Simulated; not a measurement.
# WCl₃F₃: a short trajectory

Aim: follow WCl₃F₃ for 30 steps with a Langevin thermostat (1500 K) and see how far bonds stretch and how energy moves between motion and potential.

Method: revPBE/def2-SVP with D4 dispersion; program: unnamed code, Gaussian basis.

### 1 Structure used throughout

The geometry comes from an earlier relaxation with PBE0-D4 in a triple-zeta def2 set; it is a stationary point, not always the lowest conformer. W takes the def2 core potential; no spin-orbit term is included.

SMILES `[F][W]([F])([F])([Cl])([Cl])[Cl]`, 7 atoms, charge 0, spin multiplicity 1.

Atoms are counted from 1 here; the program's logs count them from 0.

Bond lengths: F1–W2 1.850 Å, W2–F3 1.840 Å, W2–F4 1.840 Å, W2–Cl5 2.267 Å, W2–Cl6 2.277 Å, W2–Cl7 2.277 Å. Angles: F1–W2–F3 88.9°, F1–W2–F4 88.9°, F1–W2–Cl5 180.0°, F1–W2–Cl6 88.3°, F1–W2–Cl7 88.3°, F3–W2–F4 177.8°, F3–W2–Cl5 91.1°, F3–W2–Cl6 90.0°, F3–W2–Cl7 90.0°, F4–W2–Cl5 91.1°, F4–W2–Cl6 90.0°, F4–W2–Cl7 90.0°, Cl5–W2–Cl6 91.7°, Cl5–W2–Cl7 91.7°, Cl6–W2–Cl7 176.6°.

### 2 The run

The input, in.yaml:

```yaml
crystal:
  periodic: [false, false, false]
  atoms:
    - {symbol: F, position_ang: [-0.410798, -1.436269, 1.141909]}
    - {symbol: W, position_ang: [-0.006587, -0.023042, 0.018306]}
    - {symbol: F, position_ang: [1.519906, 0.276394, 1.001912]}
    - {symbol: F, position_ang: [-1.548419, -0.376120, -0.922657]}
    - {symbol: Cl, position_ang: [0.488682, 1.708653, -1.358393]}
    - {symbol: Cl, position_ang: [-1.175642, 1.337568, 1.420810]}
    - {symbol: Cl, position_ang: [1.132848, -1.487194, -1.301877]}
basis:
  gaussian: {orbitals: def2-SVP}
hamiltonian: {xc: {name: revPBE}, dispersion: d4}
md: {timestep: 1 fs, n_steps: 30, ensemble: nvt_langevin, temperature: 1500, initial_velocities: maxwell_boltzmann, friction: 0.01, seed: 708}
```

Command:

```
> dft run in.yaml --threads 4 --pin off --events-out ev --progress --plain --max-ram 11315MiB
```

The program printed:

```text
Functional definition: revPBE
  name "revPBE"
  cite "Zhang & Yang, Phys. Rev. Lett. 80, 890 (1998) doi:10.1103/PhysRevLett.80.890"
  cite "Perdew, Burke & Ernzerhof, Phys. Rev. Lett. 77, 3865 (1996) doi:10.1103/PhysRevLett.77.3865"
  parameter kappa = 1.245
  parameter beta = 0.06672455060314922
  exchange = pbe_x(kappa = kappa, mu = beta*pi^2/3)
  correlation = pbe_c(beta = beta)
1336 factors; their error is unknown
mean field evaluation 1: about -47517.6895 eV, gradient 6.6e1 eV
mean field evaluation 2: about -47330.7573 eV, gradient 3.1e2 eV
mean field evaluation 4: about -47522.6317 eV, gradient 3.6e1 eV
mean field evaluation 8: about -47525.7272 eV, gradient 5.3e-1 eV
mean field evaluation 16: about -47525.6442 eV, gradient 7.0e-4 eV
mean field -47525.64417847 eV, -1746.5352095201 hartree, gradient 5.5e-5 eV, S^2 0.000000; 0 other end points of the search recorded, 0 dependent functions left out
the calculation of the forces begins
reference -47525.64426586 eV, -1746.5352127318 hartree; 46, 46 occupied and 82, 82 virtual orbitals, 1336 factors
md step     0: t =     0.00 fs  T =  1285.7 K  F+E_penalty+E_count = -47526.38895257 eV  E_kin = 1.163340 eV  (32 SCF iters)
these checks for a lower state are left out or cut short: starts, cluster_reference, orbital_swaps, neighbouring_geometries, increment
1336 factors; their error is unknown
mean field -47525.63542983 eV, -1746.5348880134 hartree, gradient 1.2e-5 eV, S^2 0.000000; 0 other end points of the search recorded, 0 dependent functions left out
the calculation of the forces begins
reference -47525.63551714 eV, -1746.5348912222 hartree; 46, 46 occupied and 82, 82 virtual orbitals, 1336 factors
md step     1: t =     1.00 fs  T =  1308.8 K  F+E_penalty+E_count = -47526.37995191 eV  E_kin = 1.184243 eV  (34 SCF iters, 7 dispersion substeps)
these checks for a lower state are left out or cut short: starts, cluster_reference, orbital_swaps, neighbouring_geometries, increment
1336 factors; their error is unknown
mean field evaluation 32: about -47525.6264 eV, gradient 9.5e-5 eV
mean field -47525.62639379 eV, -1746.5345559450 hartree, gradient 2.6e-5 eV, S^2 0.000000; 0 other end points of the search recorded, 0 dependent functions left out
the calculation of the forces begins
reference -47525.62648104 eV, -1746.5345591516 hartree; 46, 46 occupied and 82, 82 virtual orbitals, 1336 factors
md step     2: t =     2.00 fs  T =  1379.3 K  F+E_penalty+E_count = -47526.37022457 eV  E_kin = 1.248057 eV  (33 SCF iters, 7 dispersion substeps)
[... from here on, the SCF cycles and remarks between the steps are left out ...]
md step     3: t =     3.00 fs  T =  1425.0 K  F+E_penalty+E_count = -47526.35902385 eV  E_kin = 1.289345 eV  (34 SCF iters, 7 dispersion substeps)
md step     4: t =     4.00 fs  T =  1275.5 K  F+E_penalty+E_count = -47526.34640653 eV  E_kin = 1.154077 eV  (34 SCF iters, 7 dispersion substeps)
md step     5: t =     5.00 fs  T =  1317.1 K  F+E_penalty+E_count = -47526.33274116 eV  E_kin = 1.191755 eV  (33 SCF iters, 7 dispersion substeps)
md step     6: t =     6.00 fs  T =  1319.8 K  F+E_penalty+E_count = -47526.31812410 eV  E_kin = 1.194147 eV  (33 SCF iters, 7 dispersion substeps)
md step     7: t =     7.00 fs  T =  1212.5 K  F+E_penalty+E_count = -47526.30405363 eV  E_kin = 1.097086 eV  (34 SCF iters, 7 dispersion substeps)
md step     8: t =     8.00 fs  T =  1405.8 K  F+E_penalty+E_count = -47526.28955791 eV  E_kin = 1.271969 eV  (34 SCF iters, 7 dispersion substeps)
md step     9: t =     9.00 fs  T =  1456.0 K  F+E_penalty+E_count = -47526.27506972 eV  E_kin = 1.317425 eV  (33 SCF iters, 7 dispersion substeps)
md step    10: t =    10.00 fs  T =  1510.2 K  F+E_penalty+E_count = -47526.26083693 eV  E_kin = 1.366492 eV  (34 SCF iters, 7 dispersion substeps)
md step    11: t =    11.00 fs  T =  1355.9 K  F+E_penalty+E_count = -47526.24762164 eV  E_kin = 1.226824 eV  (34 SCF iters, 7 dispersion substeps)
md step    12: t =    12.00 fs  T =  1276.6 K  F+E_penalty+E_count = -47526.23598299 eV  E_kin = 1.155089 eV  (33 SCF iters, 7 dispersion substeps)
md step    13: t =    13.00 fs  T =  1257.6 K  F+E_penalty+E_count = -47526.22289169 eV  E_kin = 1.137867 eV  (34 SCF iters, 7 dispersion substeps)
md step    14: t =    14.00 fs  T =  1210.1 K  F+E_penalty+E_count = -47526.20751334 eV  E_kin = 1.094905 eV  (33 SCF iters, 7 dispersion substeps)
md step    15: t =    15.00 fs  T =  1251.9 K  F+E_penalty+E_count = -47526.18687037 eV  E_kin = 1.132780 eV  (33 SCF iters, 7 dispersion substeps)
md step    16: t =    16.00 fs  T =  1302.8 K  F+E_penalty+E_count = -47526.15756484 eV  E_kin = 1.178758 eV  (33 SCF iters, 7 dispersion substeps)
md step    17: t =    17.00 fs  T =  1358.8 K  F+E_penalty+E_count = -47526.12141010 eV  E_kin = 1.229502 eV  (35 SCF iters, 7 dispersion substeps)
md step    18: t =    18.00 fs  T =  1269.1 K  F+E_penalty+E_count = -47526.08216075 eV  E_kin = 1.148346 eV  (34 SCF iters, 7 dispersion substeps)
md step    19: t =    19.00 fs  T =  1363.5 K  F+E_penalty+E_count = -47526.04177708 eV  E_kin = 1.233740 eV  (35 SCF iters, 7 dispersion substeps)
md step    20: t =    20.00 fs  T =  1286.2 K  F+E_penalty+E_count = -47526.00111940 eV  E_kin = 1.163776 eV  (34 SCF iters, 7 dispersion substeps)
md step    21: t =    21.00 fs  T =  1123.9 K  F+E_penalty+E_count = -47525.96300935 eV  E_kin = 1.016941 eV  (34 SCF iters, 7 dispersion substeps)
md step    22: t =    22.00 fs  T =  1177.9 K  F+E_penalty+E_count = -47525.93058768 eV  E_kin = 1.065755 eV  (34 SCF iters, 7 dispersion substeps)
md step    23: t =    23.00 fs  T =  1130.8 K  F+E_penalty+E_count = -47525.89645910 eV  E_kin = 1.023172 eV  (34 SCF iters, 7 dispersion substeps)
md step    24: t =    24.00 fs  T =  1112.7 K  F+E_penalty+E_count = -47525.85824732 eV  E_kin = 1.006756 eV  (35 SCF iters, 7 dispersion substeps)
md step    25: t =    25.00 fs  T =  1154.0 K  F+E_penalty+E_count = -47525.82628479 eV  E_kin = 1.044193 eV  (35 SCF iters, 7 dispersion substeps)
md step    26: t =    26.00 fs  T =  1091.0 K  F+E_penalty+E_count = -47525.80219157 eV  E_kin = 0.987120 eV  (34 SCF iters, 7 dispersion substeps)
md step    27: t =    27.00 fs  T =   998.6 K  F+E_penalty+E_count = -47525.78174866 eV  E_kin = 0.903510 eV  (34 SCF iters, 7 dispersion substeps)
md step    28: t =    28.00 fs  T =   910.6 K  F+E_penalty+E_count = -47525.76624663 eV  E_kin = 0.823942 eV  (35 SCF iters, 7 dispersion substeps)
md step    29: t =    29.00 fs  T =   847.3 K  F+E_penalty+E_count = -47525.75512480 eV  E_kin = 0.766630 eV  (34 SCF iters, 7 dispersion substeps)
these checks for a lower state are left out or cut short: starts, cluster_reference, orbital_swaps, neighbouring_geometries, increment
1336 factors; their error is unknown
mean field -47525.05567039 eV, -1746.5135822470 hartree, gradient 2.0e-5 eV, S^2 0.000000; 0 other end points of the search recorded, 0 dependent functions left out
the calculation of the forces begins
reference -47525.05575761 eV, -1746.5135854523 hartree; 46, 46 occupied and 82, 82 virtual orbitals, 1336 factors
1336 factors; their error is unknown
mean field evaluation 256: about -47525.0557 eV, gradient 2.0e-5 eV
mean field -47525.05567039 eV, -1746.5135822470 hartree, gradient 2.0e-5 eV, S^2 0.000000; 1 other end points of the search recorded, 0 dependent functions left out
the calculation of the forces begins
reference -47525.05575761 eV, -1746.5135854523 hartree; 46, 46 occupied and 82, 82 virtual orbitals, 1336 factors
md step    30: t =    30.00 fs  T =   761.4 K  F+E_penalty+E_count = -47525.74771038 eV  E_kin = 0.688927 eV  (38 SCF iters, 7 dispersion substeps)
Total energy: -47525.74779760 eV, -1746.5390174529 hartree
Atom 0 at    -0.426227    -1.535595     1.027733 Å, force    -0.121109    -0.446916     0.461202 eV/Å
Atom 1 at    -0.038595    -0.055524    -0.002283 Å, force    -0.060568     3.161341    -1.211591 eV/Å
Atom 2 at     1.247688     0.543141     1.301906 Å, force    -0.259356    -1.157104    -1.369609 eV/Å
Atom 3 at    -1.421714    -0.589413    -1.233114 Å, force     0.396333     0.835816     1.419165 eV/Å
Atom 4 at     0.454310     1.940643    -1.381642 Å, force    -0.256682    -1.518586     0.871888 eV/Å
Atom 5 at    -1.353519     1.479248     1.311661 Å, force    -0.149707    -1.098283    -0.855958 eV/Å
Atom 6 at     1.258550    -1.287083    -1.479145 Å, force     0.451089     0.223733     0.684903 eV/Å
Dipole moment:     0.064367    -0.210065     0.017652 e Å
```

It took 58 s on 4 threads of Arm Neoverse V2, shared host.

### 3 The trajectory

One row in 2; energies are counted from the first frame:

| time (fs) | T (K) | potential (meV) | W2–Cl5 (Å) |
| --- | --- | --- | --- |
| 0.0 | 1286 | 0.0 | 2.267 |
| 2.0 | 1379 | 18.7 | 2.282 |
| 4.0 | 1275 | 42.5 | 2.296 |
| 6.0 | 1320 | 70.8 | 2.313 |
| 8.0 | 1406 | 99.4 | 2.334 |
| 10.0 | 1510 | 128.1 | 2.356 |
| 12.0 | 1277 | 153.0 | 2.375 |
| 14.0 | 1210 | 181.4 | 2.389 |
| 16.0 | 1303 | 231.4 | 2.403 |
| 18.0 | 1269 | 306.8 | 2.417 |
| 20.0 | 1286 | 387.8 | 2.430 |
| 22.0 | 1178 | 458.4 | 2.444 |
| 24.0 | 1113 | 530.7 | 2.457 |
| 26.0 | 1091 | 586.8 | 2.466 |
| 28.0 | 911 | 622.7 | 2.473 |
| 30.0 | 761 | 641.2 | 2.476 |

Positions (Å) and forces (eV/Å) at 30.0 fs:

```xyz
7

F    -0.426   -1.536    1.028   -0.121   -0.447    0.461
W    -0.039   -0.056   -0.002   -0.061    3.161   -1.212
F     1.248    0.543    1.302   -0.259   -1.157   -1.370
F    -1.422   -0.589   -1.233    0.396    0.836    1.419
Cl    0.454    1.941   -1.382   -0.257   -1.519    0.872
Cl   -1.354    1.479    1.312   -0.150   -1.098   -0.856
Cl    1.259   -1.287   -1.479    0.451    0.224    0.685
```

### 4 Outcome

```
                         quantity                            value
                           length               30 steps of 1.0 fs
temperature, first and last frame                      1286, 761 K
         temperature, second half  mean 1134 K, from 761 to 1364 K
           swing of the potential                          641 meV
                  range of W2–Cl5                 2.267 to 2.476 Å
```

What this shows: The temperature starts at 1286 K and ranges from 761 to 1510 K; in so small a system it swings widely. The first value differs from the one set because the log counts other degrees of freedom than the draw of velocities did. W2–Cl5 swings most, by 0.21 Å; no bond breaks. A run of 30 fs gives no averages.
